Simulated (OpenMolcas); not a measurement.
# Ce²⁺ among point charges: CASSCF and CASPT2 levels and susceptibility, part 2 of 2

How does a field of 6 point charges split the states of Ce²⁺, and what χT follows?

OpenMolcas 26.06; ANO-RCC-VDZP, DKH2, active space 2 electrons in 7 orbitals (4f), orbitals: highest spin of each parity. Surroundings: 6 point charges of -0.5 e arranged as an octahedron (Oh), 2.59 Å from the ion. Earlier steps stand in the parts before.

**6. CASPT2: IPEA 0.25, imaginary shift 0.1 (closed shells correlated: 5s 5p)**

Input file a.inp:

```
>>> COPY JOB001 $Project.JobIph
&CASPT2
Multistate=21 1 2 3 4 5 6 7 8 9 10 11 12 13 14 15 16 17 18 19 20 21
NoMult
Frozen=14 9
IPEA=0.25
Imaginary=0.1
MaxIter=60
WThr=0.0 0.3 0.05
PrWF=0.5
NoMix
>>> COPY JOB002 $Project.JobIph
&CASPT2
Multistate=27 1 2 3 4 5 6 7 8 9 10 11 12 13 14 15 16 17 18 19 20 21 22
23 24 25 26 27
NoMult
Frozen=14 9
IPEA=0.25
Imaginary=0.1
MaxIter=60
WThr=0.0 0.3 0.05
PrWF=0.5
NoMix
```

The program printed:

```text
Orbital specifications:
      -----------------------

      Symmetry species                           1   2
                                                ag  au
      Frozen orbitals                           14   9
      Inactive orbitals                          1   3
      Active orbitals                            0   7
      Secondary orbitals                        21  13
      Deleted orbitals                           0   0
      Number of basis functions                 36  32
Type of calculation                        SS-CASPT2
      Fock operator                              state-specific
      IPEA shift                                 0.25
      Real shift                                 0.00
      Imaginary shift                            0.10
      The input orbitals will be transformed to quasi-canonical
Reference energy:       -8853.9425338177
      E2 (Non-variational):      -0.2205397008
      Shift correction:          -0.0003158153
      E2 (Variational):          -0.2208555161
      Total energy:           -8854.1633893338
      Residual norm:              0.0000009873
      Reference weight:           0.92807
      Contributions to the CASPT2 correlation energy
      Active & Virtual Only:         -0.0069108696
      One Inactive Excited:          -0.0668062976
      Two Inactive Excited:          -0.1468225337
Reference energy:       -8853.9425338177
      E2 (Non-variational):      -0.2205396650
      Shift correction:          -0.0003158313
      E2 (Variational):          -0.2208554963
      Total energy:           -8854.1633893140
      Residual norm:              0.0000009895
      Reference weight:           0.92807
      Contributions to the CASPT2 correlation energy
      Active & Virtual Only:         -0.0069107319
      One Inactive Excited:          -0.0668063730
      Two Inactive Excited:          -0.1468225601
::    CASPT2 Root  1     Total energy:  -8854.16338933
::    CASPT2 Root  2     Total energy:  -8854.16338931
::    CASPT2 Root  3     Total energy:  -8854.16337837
::    CASPT2 Root  4     Total energy:  -8854.16218253
::    CASPT2 Root  5     Total energy:  -8854.16218140
::    CASPT2 Root  6     Total energy:  -8854.16217827
::    CASPT2 Root  7     Total energy:  -8854.16075061
::    CASPT2 Root  8     Total energy:  -8854.16058171
::    CASPT2 Root  9     Total energy:  -8854.16172980
::    CASPT2 Root 10     Total energy:  -8854.16149487
::    CASPT2 Root 11     Total energy:  -8854.16168212
::    CASPT2 Root 12     Total energy:  -8854.14701951
::    CASPT2 Root 13     Total energy:  -8854.14701973
::    CASPT2 Root 14     Total energy:  -8854.14702306
::    CASPT2 Root 15     Total energy:  -8854.14623192
::    CASPT2 Root 16     Total energy:  -8854.14621055
::    CASPT2 Root 17     Total energy:  -8854.14618919
::    CASPT2 Root 18     Total energy:  -8854.14435461
::    CASPT2 Root 19     Total energy:  -8854.07601836
::    CASPT2 Root 20     Total energy:  -8854.07585283
::    CASPT2 Root 21     Total energy:  -8854.07565156
Orbital specifications:
      -----------------------

      Symmetry species                           1   2
                                                ag  au
      Frozen orbitals                           14   9
      Inactive orbitals                          1   3
      Active orbitals                            0   7
      Secondary orbitals                        21  13
      Deleted orbitals                           0   0
      Number of basis functions                 36  32
Type of calculation                        SS-CASPT2
      Fock operator                              state-specific
      IPEA shift                                 0.25
      Real shift                                 0.00
      Imaginary shift                            0.10
      The input orbitals will be transformed to quasi-canonical
Reference energy:       -8853.9167567317
      E2 (Non-variational):      -0.2195572934
      Shift correction:           0.0001295874
      E2 (Variational):          -0.2194277060
      Total energy:           -8854.1361844377
      Residual norm:              0.0000004677
      Reference weight:           0.92256
      Contributions to the CASPT2 correlation energy
      Active & Virtual Only:         -0.0084153696
      One Inactive Excited:          -0.0643846953
      Two Inactive Excited:          -0.1467572286
Reference energy:       -8853.9166707696
      E2 (Non-variational):      -0.2250854988
      Shift correction:          -0.0006546701
      E2 (Variational):          -0.2257401690
      Total energy:           -8854.1424109386
      Residual norm:              0.0000005196
      Reference weight:           0.91755
      Contributions to the CASPT2 correlation energy
      Active & Virtual Only:         -0.0115319135
      One Inactive Excited:          -0.0666830204
      Two Inactive Excited:          -0.1468705649
::    CASPT2 Root  1     Total energy:  -8854.13618444
::    CASPT2 Root  2     Total energy:  -8854.14241094
::    CASPT2 Root  3     Total energy:  -8854.14058450
::    CASPT2 Root  4     Total energy:  -8854.14047652
::    CASPT2 Root  5     Total energy:  -8854.13664984
::    CASPT2 Root  6     Total energy:  -8854.13651054
::    CASPT2 Root  7     Total energy:  -8854.13642965
::    CASPT2 Root  8     Total energy:  -8854.13616455
::    CASPT2 Root  9     Total energy:  -8854.13640205
::    CASPT2 Root 10     Total energy:  -8854.09933973
::    CASPT2 Root 11     Total energy:  -8854.09932181
::    CASPT2 Root 12     Total energy:  -8854.09934023
::    CASPT2 Root 13     Total energy:  -8854.09673312
::    CASPT2 Root 14     Total energy:  -8854.09673228
::    CASPT2 Root 15     Total energy:  -8854.07964766
::    CASPT2 Root 16     Total energy:  -8854.07932145
::    CASPT2 Root 17     Total energy:  -8854.07939056
::    CASPT2 Root 18     Total energy:  -8854.07971940
::    CASPT2 Root 19     Total energy:  -8854.07800190
::    CASPT2 Root 20     Total energy:  -8854.07800942
::    CASPT2 Root 21     Total energy:  -8854.07800592
::    CASPT2 Root 22     Total energy:  -8854.07795601
::    CASPT2 Root 23     Total energy:  -8854.07145970
::    CASPT2 Root 24     Total energy:  -8854.07142256
::    CASPT2 Root 25     Total energy:  -8854.07144726
::    CASPT2 Root 26     Total energy:  -8854.07507326
::    CASPT2 Root 27     Total energy:  -8854.07459272
```

Time for this run: 13 s (1 thread, shared host).

SS-CASPT2: lowest energy less the reference's lowest, -0.2209 hartree; reference weights 0.908 to 0.929.

Spin-free states, with their symmetry labels:

| state | degeneracy | E (cm-1) | free-ion L (%) |
| --- | --- | --- | --- |
| 3T1 | 3 | 0 | H (100) |
| 3T2 | 3 | 264 | H (100) |
| 3T1 | 3 | 384 | H (100) |
| 3E | 2 | 597 | H (100) |
| 3T1 | 3 | 3592 | F (100) |
| 3T2 | 3 | 3770 | F (100) |
| 3A2 | 1 | 4177 | F (100) |
| 1T1 | 3 | 4879 | G (100) |
| 1E | 2 | 5883 | G (100) |
| 1T2 | 3 | 5938 | G (100) |
| 1A1 | 1 | 5970 | G (100) |
| 1T2 | 3 | 14058 | D (100) |
| 1E | 2 | 14629 | D (100) |
| 1A1 | 1 | 18378 | I (100) |
| 1T1 | 3 | 18416 | I (100) |
| 1T2 | 3 | 18739 | I (100) |
| 1A2 | 1 | 18750 | I (100) |
| 3T1 | 3 | 19214 | P (100) |
| 1E | 2 | 19435 | I (100) |
| 1T2 | 3 | 20179 | I (100) |

With spin-orbit coupling:

```json
{"E (cm-1)": "0", "Degeneracy": "1", "Label": "A1", "2S+1": "3", "J": "4.00", "abs mJ (%)": "0 (58)"}
{"E (cm-1)": "160", "Degeneracy": "3", "Label": "T1", "2S+1": "3", "J": "4.01", "abs mJ (%)": "1 (58)"}
{"E (cm-1)": "250", "Degeneracy": "2", "Label": "E", "2S+1": "3", "J": "4.00", "abs mJ (%)": "2 (50)"}
{"E (cm-1)": "440", "Degeneracy": "3", "Label": "T2", "2S+1": "3", "J": "4.00", "abs mJ (%)": "3 (58)"}
{"E (cm-1)": "1780", "Degeneracy": "3", "Label": "T1", "2S+1": "3", "J": "4.99", "abs mJ (%)": "5 (35)"}
{"E (cm-1)": "1850", "Degeneracy": "3", "Label": "T2", "2S+1": "3", "J": "5.01", "abs mJ (%)": "2 (33)"}
{"E (cm-1)": "1940", "Degeneracy": "2", "Label": "E", "2S+1": "3", "J": "5.00", "abs mJ (%)": "2 (50)"}
{"E (cm-1)": "2100", "Degeneracy": "3", "Label": "T1", "2S+1": "3", "J": "5.00", "abs mJ (%)": "3 (55)"}
{"E (cm-1)": "3450", "Degeneracy": "2", "Label": "E", "2S+1": "3", "J": "5.99", "abs mJ (%)": "0 (44)"}
{"E (cm-1)": "3500", "Degeneracy": "3", "Label": "T2", "2S+1": "3", "J": "5.99", "abs mJ (%)": "1 (54)"}
{"E (cm-1)": "3640", "Degeneracy": "1", "Label": "A2", "2S+1": "3", "J": "6.00", "abs mJ (%)": "2 (69)"}
{"E (cm-1)": "3760", "Degeneracy": "1", "Label": "A1", "2S+1": "3", "J": "5.99", "abs mJ (%)": "4 (87)"}
{"E (cm-1)": "3820", "Degeneracy": "3", "Label": "T1", "2S+1": "3", "J": "5.99", "abs mJ (%)": "4 (33)"}
{"E (cm-1)": "3820", "Degeneracy": "3", "Label": "T2", "2S+1": "3", "J": "5.98", "abs mJ (%)": "5 (39)"}
{"E (cm-1)": "4220", "Degeneracy": "2", "Label": "E", "2S+1": "3", "J": "2.02", "abs mJ (%)": "2 (50)"}
{"E (cm-1)": "4340", "Degeneracy": "3", "Label": "T2", "2S+1": "3", "J": "2.07", "abs mJ (%)": "1 (66)"}
{"E (cm-1)": "5310", "Degeneracy": "3", "Label": "T1", "2S+1": "3", "J": "3.08", "abs mJ (%)": "3 (40)"}
{"E (cm-1)": "5410", "Degeneracy": "1", "Label": "A2", "2S+1": "3", "J": "3.00", "abs mJ (%)": "2 (100)"}
{"E (cm-1)": "5410", "Degeneracy": "3", "Label": "T2", "2S+1": "3", "J": "3.07", "abs mJ (%)": "1 (40)"}
{"E (cm-1)": "5610", "Degeneracy": "3", "Label": "T1", "2S+1": "3", "J": "3.95", "abs mJ (%)": "1 (56)"}
{"E (cm-1)": "5840", "Degeneracy": "1", "Label": "A1", "2S+1": "3", "J": "4.01", "abs mJ (%)": "0 (58)"}
{"E (cm-1)": "5920", "Degeneracy": "2", "Label": "E", "2S+1": "3", "J": "4.00", "abs mJ (%)": "2 (50)"}
{"E (cm-1)": "6140", "Degeneracy": "3", "Label": "T2", "2S+1": "3", "J": "3.93", "abs mJ (%)": "3 (56)"}
{"E (cm-1)": "7880", "Degeneracy": "3", "Label": "T1", "2S+1": "1", "J": "4.00", "abs mJ (%)": "1 (58)"}
```

Powder χT (cm³ K/mol): 0.03 at 2 K, 0.07 at 5 K, 0.13 at 10 K, 0.27 at 20 K, 0.66 at 50 K, 1.14 at 100 K, 1.35 at 150 K, 1.46 at 200 K, 1.52 at 250 K, 1.56 at 300 K.

**7. The methods side by side**

A. CASSCF
B. SS-CASPT2, IPEA 0.25, imaginary shift 0.1 (closed shells correlated: 5s 5p)

| method | ground state | first state of that spin (cm-1) | first gap with spin-orbit (cm-1) | χT at 300 K |
| --- | --- | --- | --- | --- |
| A | 3T1 | 3T2 135 | 96.6 | 1.61 |
| B | 3T1 | 3T2 264.5 | 157.2 | 1.56 |

**8. Results**

What follows sums up all 2 parts.

| quantity | value |
| --- | --- |
| method | SS-CASPT2, IPEA 0.25, imaginary shift 0.1 (closed shells correlated: 5s 5p) |
| spin-free ground state | 3T1, 3-fold in its orbital part |
| first state of the same spin within the active space | 3T2 at 264 cm⁻¹ |
| lowest level | 1-fold A1 |
| next level | 157.2 cm⁻¹ |
| χT at 300 K | 1.56 cm³ K/mol |
| effective moment at 300 K | 3.54 μB |

Cost by method:

| method | time of its own steps | time with the reference |
| --- | --- | --- |
| A. CASSCF | 11 s | 11 s |
| B. SS-CASPT2, IPEA 0.25, imaginary shift 0.1, +5s 5p | 13 s | 25 s |

Times are of one thread on a shared host.

In words: The spin-free ground state (3T1) comes to 100 % from free-ion H terms and keeps the highest spin of the shell. The singlets rest on orbitals optimised for another spin in at least one step, which raises them against the optimised states. Not all states of the active space went into the spin-orbit step. CASPT2 does not keep the components of a term degenerate, and the means are used. This is an electrostatic model: the charges have no orbitals.

Of two timed runs behind this, the shorter took 11 s of wall time and the longer 13 s, on one thread (processor not recorded).
